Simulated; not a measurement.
# Rb5Hg19: one candidate structure, part 2 of 2

Where does Rb5Hg19 go from the start given, structure listed in a database for this formula (I4/m, No. 87)?

DFT PBE, scalar-relativistic, plane waves, PAW. The steps go on from the part before.

## (4) Relaxation repeated from the new cell

Contents of input.yaml:

```yaml
crystal:
  lattice:
    - [-6.1266435379, 6.1266435379, 5.4835108793]
    - [6.1266435379, -6.1266435379, 5.4835108793]
    - [6.1266435379, 6.1266435379, -5.4835108793]
  atoms:
    - { symbol: Rb, position: [0.5, 0.5, 0.0] }
    - { symbol: Rb, position: [0.8798702844, 0.6768005808, 0.5566708652] }
    - { symbol: Rb, position: [0.3231994192, 0.8798702844, 0.2030697036] }
    - { symbol: Rb, position: [0.6768005808, 0.1201297156, 0.7969302964] }
    - { symbol: Rb, position: [0.1201297156, 0.3231994192, 0.4433291348] }
    - { symbol: Hg, position: [0.3442782145, 0.7524953744, 0.8167526977] }
    - { symbol: Hg, position: [0.9357426766, 0.5275255167, 0.1832473023] }
    - { symbol: Hg, position: [0.5275255167, 0.3442782145, 0.5917828401] }
    - { symbol: Hg, position: [0.75, 0.25, 0.5] }
    - { symbol: Hg, position: [0.25, 0.75, 0.5] }
    - { symbol: Hg, position: [0.9583033358, 0.8664652279, 0.2532600523] }
    - { symbol: Hg, position: [0.7050432835, 0.9583033358, 0.0918381079] }
    - { symbol: Hg, position: [0.8664652279, 0.6132051756, 0.9081618921] }
    - { symbol: Hg, position: [0.6132051756, 0.7050432835, 0.7467399477] }
    - { symbol: Hg, position: [0.0416966642, 0.1335347721, 0.7467399477] }
    - { symbol: Hg, position: [0.2949567165, 0.0416966642, 0.9081618921] }
    - { symbol: Hg, position: [0.1335347721, 0.3867948244, 0.0918381079] }
    - { symbol: Hg, position: [0.3867948244, 0.2949567165, 0.2532600523] }
    - { symbol: Hg, position: [0.0, 0.0, 0.0] }
    - { symbol: Hg, position: [0.7524953744, 0.9357426766, 0.4082171599] }
    - { symbol: Hg, position: [0.4724744833, 0.6557217855, 0.4082171599] }
    - { symbol: Hg, position: [0.0642573234, 0.4724744833, 0.8167526977] }
    - { symbol: Hg, position: [0.6557217855, 0.2475046256, 0.1832473023] }
    - { symbol: Hg, position: [0.2475046256, 0.0642573234, 0.5917828401] }
basis:
  ecutwfc: 420
kpoints:
  mp_grid: { grid: [6, 6, 6] }
hamiltonian:
  xc: pbe
scf:
  occupations: { method: gaussian, width: 0.1 }
output:
  forces: true
  stress: true
  eigenvalues: true
relax:
  adjacent_minimum: "off"
  f_tol: 0.01
  max_steps: 80
  cell: { stress_tol: 0.05 }
```

Launch:

```bash
> dft run input.yaml --threads 8 --pin off --max-ram 20480MiB --backend cpu --events-out ev --progress --plain --runs-dir out
```

The log of the run (excerpt; [...] marks lines left out):

```text
Warning: RAYON_NUM_THREADS=8 ignored (pool sized by the plan → 8); use --threads N
[...]
Pseudopotentials: kind: paw
Pseudopotential: Rb, paw, valence charge 9, recommended cutoff 420 eV (normal), Rb.paw
Pseudopotential: Hg, paw, valence charge 20, recommended cutoff 420 eV (normal), Hg.paw
Functional definition: PBE
[...]
Crystal: 24 atoms, lattice volume = 823.311 Å³
Basis set: ecut = 420 eV, 16059 PW (Γ), exchange–correlation on 144×144×144 points (8 copies of the dense FFT grid, shifted against one another)
Bands: 255, of which v1, the nominal top of the filled ones, is band 213 counted from 1 (212 counted from 0)
Symmetry: 8 space group operations
Space group: I4/m (ITA 87), of the structure as read, at distance tolerance 9.4e-5 Å
k-points: 36 of 216
[...]
    - { symbol: Hg, position: [0.7050432835000001, 0.9583033358000002, 0.09183810790000001] }
    - { symbol: Hg, position: [0.8664652279000002, 0.6132051756000001, 0.9081618921000001] }
    - { symbol: Hg, position: [0.6132051756, 0.7050432835, 0.7467399477] }
    - { symbol: Hg, position: [0.0416966641999999, 0.13353477209999992, 0.7467399477] }
    - { symbol: Hg, position: [0.2949567165000001, 0.041696664199999955, 0.9081618921000001] }
    - { symbol: Hg, position: [0.13353477210000003, 0.38679482440000007, 0.09183810789999998] }
    - { symbol: Hg, position: [0.38679482440000007, 0.29495671650000005, 0.2532600523] }
    - { symbol: Hg, position: [0.0, 0.0, 0.0] }
    - { symbol: Hg, position: [0.7524953743750002, 0.9357426766250002, 0.40821715990000007] }
    - { symbol: Hg, position: [0.47247448327500013, 0.6557217855250002, 0.40821715990000007] }
    - { symbol: Hg, position: [0.06425732337500004, 0.4724744832750001, 0.8167526977500001] }
    - { symbol: Hg, position: [0.6557217855249999, 0.24750462562500003, 0.18324730224999997] }
    - { symbol: Hg, position: [0.247504625625, 0.06425732337500006, 0.5917828401] }
```

Wall time 2.3 min (8 threads of Intel Xeon Platinum 8488C (Sapphire Rapids), shared host); peak memory 9 GiB.

Relaxation path:

```csv
step,E - E(step 1) (eV/cell),largest force component (eV/Å),pressure (GPa),volume (Å³)
1,0.0000,0.0016,-0.02,823.31
2,0.0000,0.0016,-0.02,823.31
```

Step 1 is the start. Step 2 repeats the geometry before it on a plane-wave basis chosen anew for that cell, so its energy need not be comparable with the rows above.

|  | before | after | change |
| --- | --- | --- | --- |
| a (Å) | 10.254 | 10.254 | 0.0 % |
| b (Å) | 10.254 | 10.254 | 0.0 % |
| c (Å) | 10.254 | 10.254 | 0.0 % |
| volume (Å³/atom) | 34.30 | 34.30 | 0.0 % |
| shortest distance (Å) | 3.071 | 3.071 | 0.0 % |
| space group (0.01 Å) | I4/m | I4/m | same |

Forces and stress were held to the start's 8 operations: a distortion of lower symmetry was not tested.

## (5) Results

What follows sums up all 2 parts. Changes of volume or cell count from the first structure of part 1.

Formation energies count from the elements, computed with the same settings in runs not shown here.

```
                          quantity                                                                         value
               cell (conventional)  a = 12.253 Å, b = 12.253 Å, c = 10.967 Å, α = 90.00°, β = 90.00°, γ = 90.00°
                       space group                                                                 I4/m (No. 87)
                            volume                                                                 34.30 Å³/atom
                   gap on the mesh                                                                  none (metal)
formation energy from the elements                                                                -0.232 eV/atom
```

The space group stayed I4/m, and from the first guess the volume went from 31.83 to 34.30 Å³/atom. With -0.23 eV/atom it lies under the elements, which doesn't yet make it stable against other compounds of them. Spin-orbit coupling is left out for Hg.
